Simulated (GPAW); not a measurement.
# TiWC2 (R-3m) in GPAW: notebook

One crystal, TiWC2, is run at these levels: LDA, PBEsol; tasks: single point.

All numbers are computed with GPAW 26.7.0; they aren't measurements. Logs are shortened: lines on timing, memory, paths and dates and some standing lists are left out, and cuts for length are marked. The log counts tension as positive stress, the text compression.

## 1. The crystal as given

It takes space group R-3m (No. 166, trigonal). Conventional cell: a = 3.069 Å, b = 3.069 Å, c = 15.167 Å, α = 90.00°, β = 90.00°, γ = 120.00°. Around W (site symmetry -3m) lie 6 C at 2.18 Å. Ti (site symmetry -3m) is surrounded by 6 C at 2.17 Å. C (site symmetry 3m) has 3 Ti at 2.17 Å and 3 W at 2.18 Å as nearest neighbours.

The cell comes from a database or a generator and needn't be the stable form of this composition.

## 2. Single point, LDA

run.py

```python
from ase.dft.bandgap import bandgap
from ase.io import read, write
from ase.units import Bohr, GPa
from gpaw import GPAW, PW
from gpaw.elf import elf_from_dft_calculation

atoms = read('POSCAR')

calc = GPAW(mode=PW(800),
            xc='LDA',
            kpts={'size': (10, 10, 10), 'gamma': True},
            occupations={'name': 'methfessel-paxton', 'order': 0, 'width': 0.02},
            nbands=33,
            convergence={'density': 1e-05, 'energy': 1e-05},
            maxiter=150,
            txt='gpaw.txt')
atoms.calc = calc
energy = atoms.get_potential_energy()
forces = atoms.get_forces()
stress = atoms.get_stress()
calc.write('gs.gpw')
write('result.traj', atoms)
print(f'Energy: {energy:.6f} eV')
print('Forces (eV/A):')
print(forces.round(4))
print('Stress (GPa):', (stress / GPa).round(3))
print('Fermi level:', round(calc.get_fermi_level(), 4), 'eV')
print(f'Gap: {bandgap(calc)[0]:.4f} eV, direct: {bandgap(calc, direct=True)[0]:.4f} eV')

# fields on the real-space grid
write('density.cube', atoms, data=calc.get_pseudo_density() * Bohr**3)
write('potential.cube', atoms, data=calc.get_electrostatic_potential())
write('elf.cube', atoms, data=elf_from_dft_calculation(calc).data)
```

POSCAR

```
TiWC2
1.0
    1.5344247749      0.8859005568      5.0555035516
   -1.5344247749      0.8859005568      5.0555035516
    0.0000000000     -1.7718011137      5.0555035516
W Ti C
1 1 2
Direct
    0.0000000000      0.0000000000      0.0000000000
    0.5000000000      0.5000000000      0.5000000000
    0.7506280000      0.7506280000      0.7506280000
    0.2493720000      0.2493720000      0.2493720000
```

Potentials or basis: the program's PAW data sets (release 1.2.1) made for this functional, pw.

Command:

```bash
> OMP_NUM_THREADS=1 python run.py
```

gpaw.txt:

```text
__  _  _
 | _ |_)|_||  |
 |__||  | ||/\| - 26.7.0

Input parameters:
  mode=PW(ecut=800.0),
  convergence={'density': 1e-05, 'energy': 1e-05},
  kpts=MonkhorstPack(size=(10, 10, 10), gamma=True),
  maxiter=150,
  nbands=33,
  occupations=Occupations(name='methfessel-paxton', order=0, width=0.02),
  xc=XC(name='LDA')

Diagonalizing LCAO Hamiltonian
Converting LCAO to pw mode

       C

       Ti

       C

       W

Atoms  # Å, Bohr magnetons
|   | symbol |         x |         y |         z |    initial magnetic moments |
|---|--------|-----------|-----------|-----------|-----------------------------|
| 0 |      W |  0.000000 |  0.000000 |  0.000000 | ( 0.0000,  0.0000,  0.0000) |
| 1 |     Ti |  0.000000 | -0.000000 |  7.583255 | ( 0.0000,  0.0000,  0.0000) |
| 2 |      C | -0.000000 | -0.000000 | 11.384408 | ( 0.0000,  0.0000,  0.0000) |
| 3 |      C | -0.000000 | -0.000000 |  3.782103 | ( 0.0000,  0.0000,  0.0000) |

Unit cell  # Å
| periodic |         x |         y |        z |  lengths |    angles |
|----------|-----------|-----------|----------|----------|-----------|
|      yes |  1.534425 |  0.885901 | 5.055504 | 5.356995 | 33.289153 |
|      yes | -1.534425 |  0.885901 | 5.055504 | 5.356995 | 33.289153 |
|      yes |  0.000000 | -1.771801 | 5.055504 | 5.356995 | 33.289153 |

Number of symmetries: 12
Symmetry operations  # r_c * U_cc + t_c -> r_c
|    | kind |            matrix            |
|----|------|------------------------------|
|  0 |  E   |  1, 0, 0,  0, 1, 0,  0, 0, 1 |
|  1 |  σ   |  1, 0, 0,  0, 0, 1,  0, 1, 0 |
|  2 |  σ   |  0, 1, 0,  1, 0, 0,  0, 0, 1 |
|  3 |  C3  |  0, 1, 0,  0, 0, 1,  1, 0, 0 |
|  4 |  C3  |  0, 0, 1,  1, 0, 0,  0, 1, 0 |
|  5 |  σ   |  0, 0, 1,  0, 1, 0,  1, 0, 0 |
|  6 |  C2  |  0, 0,-1,  0,-1, 0, -1, 0, 0 |
|  7 |  S6  |  0, 0,-1, -1, 0, 0,  0,-1, 0 |
|  8 |  S6  |  0,-1, 0,  0, 0,-1, -1, 0, 0 |
|  9 |  C2  |  0,-1, 0, -1, 0, 0,  0, 0,-1 |
| 10 |  C2  | -1, 0, 0,  0, 0,-1,  0,-1, 0 |
| 11 |  i   | -1, 0, 0,  0,-1, 0,  0, 0,-1 |

BZ-sampling:
  Number of BZ points: 1000
  Number of IBZ points: 116

  Monkhorst-Pack size: [10, 10, 10]
  Monkhorst-Pack shift: [0.05, 0.05, 0.05]

K-points  # in reciprocal-cell coordinates
|     |                                coordinates |     weight |
|-----|--------------------------------------------|------------|
|   0 | (  0.00000000,   0.00000000,   0.00000000) | 0.00100000 |
|   1 | (  0.10000000,   0.00000000,  -0.10000000) | 0.00600000 |
|   2 | (  0.10000000,   0.00000000,   0.00000000) | 0.00600000 |
|   3 | (  0.10000000,   0.10000000,  -0.10000000) | 0.00600000 |
|   4 | (  0.10000000,   0.10000000,   0.00000000) | 0.00600000 |
|   5 | (  0.10000000,   0.10000000,   0.10000000) | 0.00200000 |
|   6 | (  0.20000000,  -0.10000000,  -0.10000000) | 0.00600000 |
|   7 | (  0.20000000,   0.00000000,  -0.20000000) | 0.00600000 |
|   8 | (  0.20000000,   0.00000000,  -0.10000000) | 0.01200000 |
|   9 | (  0.20000000,   0.00000000,   0.00000000) | 0.00600000 |
| ... |                                            |            |
| 115 | (  0.50000000,   0.50000000,   0.50000000) | 0.00100000 |

Plane wave coefficients: 2139
Cutoff: 800.0 eV

Spin-components: 1 (collinear spins)
Bands:           33
Projectors:      22
Spin-degeneracy: 2
Datatype:        complex128

Parallelization:
  kpt:    1
  domain: 1
  band:   1

Density:
  Valence electrons: 34.0
  Components: 1
  Grid points: [35 35 35]
  Charge: 0.0  # |e|

Potential:
  Grid points: [35 35 35]

species:
  W:
    name:    Tungsten
    Z:       74.0
    valence: 14
    core:    60
    charge:  0.0  # [|e|]
    compensation charges:
      type: gauss
      rc: 0.40  # [Å]
      lmax: 2
    cutoffs:
      filter: 2.36  # [Å]
      core: 3.02  # [Å]
    projectors
    | kind |    occ | energy [eV] | rcut [Å] |
    |------|--------|-------------|----------|
    |   5s |  2.000 |     -79.053 |    1.344 |
    |   6s |  2.000 |      -5.886 |    1.344 |
    |   5p |  6.000 |     -43.417 |    1.355 |
    |   6p |  0.000 |      -1.469 |    1.355 |
    |   5d |  4.000 |      -4.693 |    1.228 |
    |    d |        |      22.518 |    1.228 |

    Using partial waves for W as LCAO basis

  Ti:
    name:    Titanium
    Z:       22.0
    valence: 12
    core:    10
    charge:  0.0  # [|e|]
    compensation charges:
      type: gauss
      rc: 0.38  # [Å]
      lmax: 2
    cutoffs:
      filter: 2.23  # [Å]
      core: 1.02  # [Å]
    projectors
    | kind |    occ | energy [eV] | rcut [Å] |
    |------|--------|-------------|----------|
    |   3s |  2.000 |     -62.257 |    1.270 |
    |   4s |  2.000 |      -4.593 |    1.270 |
    |   3p |  6.000 |     -38.791 |    1.058 |
    |   4p |  0.000 |      -1.536 |    1.058 |
    |   3d |  2.000 |      -4.463 |    1.058 |
    |    d |        |      22.748 |    1.058 |

    Using partial waves for Ti as LCAO basis

  C:
    name:    Carbon
    Z:       6.0
    valence: 4
    core:    2
    charge:  0.0  # [|e|]
    compensation charges:
      type: gauss
      rc: 0.20  # [Å]
      lmax: 2
    cutoffs:
      filter: 1.14  # [Å]
      core: 1.14  # [Å]
    projectors
    | kind |    occ | energy [eV] | rcut [Å] |
    |------|--------|-------------|----------|
    |   2s |  2.000 |     -13.639 |    0.635 |
    |   2p |  2.000 |      -5.414 |    0.635 |
    |    s |        |      13.573 |    0.635 |
    |    p |        |      21.797 |    0.635 |
    |    d |        |       0.000 |    0.635 |

    Using partial waves for C as LCAO basis

Reference energy: -463727.660349  # eV

eigensolver:
  PPCG
  Converge bands: occupied
  niter=2

density mixing:
  MSR1-Mixer
  Pratt-step length: 0.05
  Maximum mixing coefficient: 0.75
  Old densities: 10
  SVD Regularization: 0.005
  Good broyden scale: 1.0
  Trust region scale: 1.0
  Backstep threshold: 4.0
  History deletion threshold: 6.0
  Fourier metric: weight=20.0, sigma=0.015

occupation numbers:
  Methfessel-Paxton:
    width: 0.0200  # eV
    order: 0

poisson solver:
  ecut: 6400.0  # eV

xc functional:
  name: None

convergence criteria:
[... 6 lines left out ...]
|iter     | |      energy | eigst |  dens |
|---------|-|-------------|-------|-------|
|iter:   1| |  -47.083881 | +0.14 |       |
|iter:   2| |  -45.579944 | -2.09 | -0.84 |
|iter:   3| |  -42.736805 | -1.04 | -0.91 |
|iter:   4| |  -42.989948 | -2.21 | -1.58 |
|iter:   5| |  -42.647412 | -2.69 | -1.44 |
|iter:   6| |  -42.663122 | -3.36 | -1.89 |
|iter:   7| |  -42.657297 | -3.92 | -2.34 |
|iter:   8| |  -42.657184 | -5.32 | -3.10 |
|iter:   9| |  -42.657177c| -6.31 | -3.57 |
|iter:  10| |  -42.657177c| -8.17c| -4.43 |
|iter:  11| |  -42.657177c| -7.96c| -4.99 |
|iter:  12| |  -42.657177c| -8.72c| -5.63c|

Converged in 12 steps
Energy contributions relative to reference atoms: (reference = -463727.660349)

Energy contributions:
  Kinetic:          23.022765
  Coulomb:         -26.354033
  Zero:              0.018357
  External:          0.000000
  Xc:              -39.344189
  Entropy:          -0.000155
  Spinorbit:         0.000000
  ----------------------------
  Free energy:     -42.657254
  Extrapolated:    -42.657177

dipole moment: (0.000000, 0.000000, -56.654171)  # |e|*Ang

Fermi level: 12.784
Eigenvalues  # (at kpt = [0.000, 0.000, 0.000])
| band index |      eig [eV] | occ [0-2] |
|------------|---------------|-----------|
|          0 |       -62.004 |     2.000 |
|        ... |               |           |
|          8 |        -1.514 |     2.000 |
|          9 |         2.696 |     2.000 |
|         10 |         4.724 |     2.000 |
|         11 |         7.648 |     2.000 |
|         12 |         7.648 |     2.000 |
|         13 |        11.477 |     2.000 |
[... 8 lines left out ...]
|         22 |        14.583 |     0.000 |
|         23 |        15.781 |     0.000 |
|        ... |               |           |
|         32 |        37.027 |     0.000 |

No gap
No difference between direct/indirect transitions

Forces  # eV/Ang
|        x |        y |        z |
|----------|----------|----------|
| -0.00000 |  0.00000 |  0.00000 |  # W    0
|  0.00000 | -0.00000 |  0.00000 |  # Ti   1
|  0.00000 |  0.00000 | -0.19132 |  # C    2
| -0.00000 | -0.00000 |  0.19132 |  # C    3

Stress tensor  # eV/Ang^3
|         x |         y |         z |
|-----------|-----------|-----------|
|  0.098089 | -0.000000 | -0.000000 |
| -0.000000 |  0.098089 |  0.000000 |
| -0.000000 |  0.000000 |  0.098306 |

# Writing to gs.gpw (mode='')
```

Run time: 13 min. Hardware: 1 thread of Arm Neoverse N1, shared host; peak memory 0.42 GiB.

Results:

- Free energy: -42.6573 eV
- Pressure: -15.7 GPa
- Largest force: 0.191 eV/Å
- Band gap on the k mesh: none (metal or under the smearing width)

Forces in eV/Å, atoms in the order of the input:
```
W    0.000  0.000  0.000
Ti   0.000  0.000  0.000
C    0.000  0.000 -0.191
C    0.000  0.000  0.191
```

Levels at points of the mesh, in eV from the Fermi level:
```tsv
k point	band 14	band 15	band 16	band 17	band 18	band 19	band 20	band 21
(0.00, 0.00, 0.00)	-1.31	-1.31	-1.23	0.06	0.15	0.15	0.33	0.33
(0.50, 0.00, 0.00)	-4.31	-4.07	-3.08	-0.61	0.13	2.04	2.27	2.82
(0.50, 0.50, 0.00)	-4.65	-3.80	-1.47	-1.40	1.59	1.77	1.85	2.63
(0.50, 0.50, 0.50)	-4.12	-2.82	-2.82	-0.45	-0.45	0.75	0.75	1.27
```

Caveat: so large a pressure means that the cell lies far from this level's equilibrium, or that cutoff or potentials fall short; the program warned that so skewed a cell can give wrong results.

## 3. Single point, PBEsol

Changes to run.py since step 2:

```diff
@@ -3,4 +3,6 @@
 from ase.units import Bohr, GPa
-from gpaw import GPAW, PW
+from gpaw import GPAW, PW, setup_paths
 from gpaw.elf import elf_from_dft_calculation
+
+setup_paths.insert(0, '.')
 
@@ -9,5 +11,5 @@
 calc = GPAW(mode=PW(800),
-            xc='LDA',
+            xc='PBEsol',
             kpts={'size': (10, 10, 10), 'gamma': True},
-            occupations={'name': 'methfessel-paxton', 'order': 0, 'width': 0.02},
+            occupations={'name': 'methfessel-paxton', 'order': 0, 'width': 0.1},
             nbands=33,
```

POSCAR is that of step 2.

Potentials or basis: PAW data sets generated in the run's folder for this functional, pw.

Command:

```bash
> gpaw-setup -f PBEsol C Ti W
> OMP_NUM_THREADS=1 python run.py
```

gpaw.txt:

```text
__  _  _
 | _ |_)|_||  |
 |__||  | ||/\| - 26.7.0

Input parameters:
  mode=PW(ecut=800.0),
  convergence={'density': 1e-05, 'energy': 1e-05},
  kpts=MonkhorstPack(size=(10, 10, 10), gamma=True),
  maxiter=150,
  nbands=33,
  occupations=Occupations(name='methfessel-paxton', order=0, width=0.1),
  xc=XC(name='PBEsol')

Diagonalizing LCAO Hamiltonian
Converting LCAO to pw mode

       C

       Ti

       C

       W

Atoms  # Å, Bohr magnetons
|   | symbol |         x |         y |         z |    initial magnetic moments |
|---|--------|-----------|-----------|-----------|-----------------------------|
| 0 |      W |  0.000000 |  0.000000 |  0.000000 | ( 0.0000,  0.0000,  0.0000) |
| 1 |     Ti |  0.000000 | -0.000000 |  7.583255 | ( 0.0000,  0.0000,  0.0000) |
| 2 |      C | -0.000000 | -0.000000 | 11.384408 | ( 0.0000,  0.0000,  0.0000) |
| 3 |      C | -0.000000 | -0.000000 |  3.782103 | ( 0.0000,  0.0000,  0.0000) |

Unit cell  # Å
| periodic |         x |         y |        z |  lengths |    angles |
[... 196 lines left out ...]
Energy contributions relative to reference atoms: (reference = -463886.442752)

Energy contributions:
  Kinetic:          23.137288
  Coulomb:         -26.632057
  Zero:              0.108231
  External:          0.000000
  Xc:              -37.542215
  Entropy:          -0.003773
  Spinorbit:         0.000000
  ----------------------------
  Free energy:     -40.932526
  Extrapolated:    -40.930639

dipole moment: (0.000000, 0.000000, -56.594381)  # |e|*Ang

Fermi level: 12.994
Eigenvalues  # (at kpt = [0.000, 0.000, 0.000])
| band index |      eig [eV] | occ [0-2] |
|------------|---------------|-----------|
|          0 |       -61.795 |     2.000 |
|        ... |               |           |
|          8 |        -1.445 |     2.000 |
|          9 |         2.734 |     2.000 |
|         10 |         4.870 |     2.000 |
|         11 |         7.845 |     2.000 |
|         12 |         7.845 |     2.000 |
|         13 |        11.685 |     2.000 |
[... 8 lines left out ...]
|         22 |        14.820 |     0.000 |
|         23 |        16.017 |     0.000 |
|        ... |               |           |
|         32 |        37.202 |     0.000 |

No gap
No difference between direct/indirect transitions

Forces  # eV/Ang
|        x |        y |        z |
|----------|----------|----------|
|  0.00000 |  0.00000 | -0.00000 |  # W    0
| -0.00000 |  0.00000 | -0.00000 |  # Ti   1
|  0.00000 |  0.00000 | -0.10349 |  # C    2
| -0.00000 | -0.00000 |  0.10349 |  # C    3

Stress tensor  # eV/Ang^3
|         x |         y |         z |
|-----------|-----------|-----------|
|  0.056428 | -0.000000 | -0.000000 |
| -0.000000 |  0.056428 |  0.000000 |
| -0.000000 |  0.000000 |  0.057344 |

# Writing to gs.gpw (mode='')
```

stdout:

```text
<dir> UserWarning: The angles between your unit-cell vectors are 33.3, 33.3 and 33.3 degrees.  Results may be wrong!  Please Niggli-reduce your unit-cell so that the angles are closer to 90 degrees:

  from ase.build import niggli_reduce
  niggli_reduce(atoms)

  warnings.warn(
Energy: -40.930639 eV
Forces (eV/A):
[[ 0.      0.     -0.    ]
 [-0.      0.     -0.    ]
 [ 0.      0.     -0.1035]
 [-0.     -0.      0.1035]]
Stress (GPa): [ 9.041  9.041  9.187  0.    -0.    -0.   ]
Fermi level: 12.9943 eV
Gap: 0.0000 eV, direct: 0.0000 eV
```

It took 7.7 min on 1 thread of Arm Neoverse V1, shared host; peak memory 0.44 GiB.

What came out:

| Item | Value |
| --- | --- |
| Free energy | -40.9325 eV |
| Pressure | -9.1 GPa |
| Largest force | 0.103 eV/Å |
| Band gap on the k mesh | none (metal or under the smearing width) |

Forces in eV/Å, atoms in the order of the input:
```
W    0.000  0.000  0.000
Ti   0.000  0.000  0.000
C    0.000  0.000 -0.103
C    0.000  0.000  0.103
```

Caveat: the program warned that so skewed a cell can give wrong results. Spin-orbit coupling is left out, which matters for the levels of W.
